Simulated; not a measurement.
**SrMg: the effect of functional**

SrMg:

```xyz
2
Lattice="3.9000 0.0000 0.0000 0.0000 3.9000 0.0000 0.0000 0.0000 3.9000" Properties=species:S:1:pos:R:3 pbc="T T T"
Sr    1.9500    1.9500    1.9500
Mg    0.0000    0.0000    0.0000
```

Alike in all runs:

```yaml
Program: an electronic-structure code
Task: band structure
Potentials_or_basis: all-electron LAPW, scalar-relativistic
Cutoff: 110 eV (chosen from the basis error)
Basis_error_allowed: 0.001 eV/atom
k_mesh: 7 × 7 × 7
Occupations: fermi-dirac, width 0.05 eV
Spin: no spin polarisation
```

Question: One run gave: pressure 6.9 GPa. Which functional did it use?
A. LDA
B. r2SCAN
C. PBEsol

Answer: B.

```tsv
functional	pressure (GPa)
PBEsol	5.0
LDA	3.6
r2SCAN	6.9
```

Run times: 3 timed runs behind this (inputs of 2 atoms) took 4.5 to 7.4 s of wall time each, on one thread of Arm Neoverse V1. The hosts were shared, and the program was a development build.
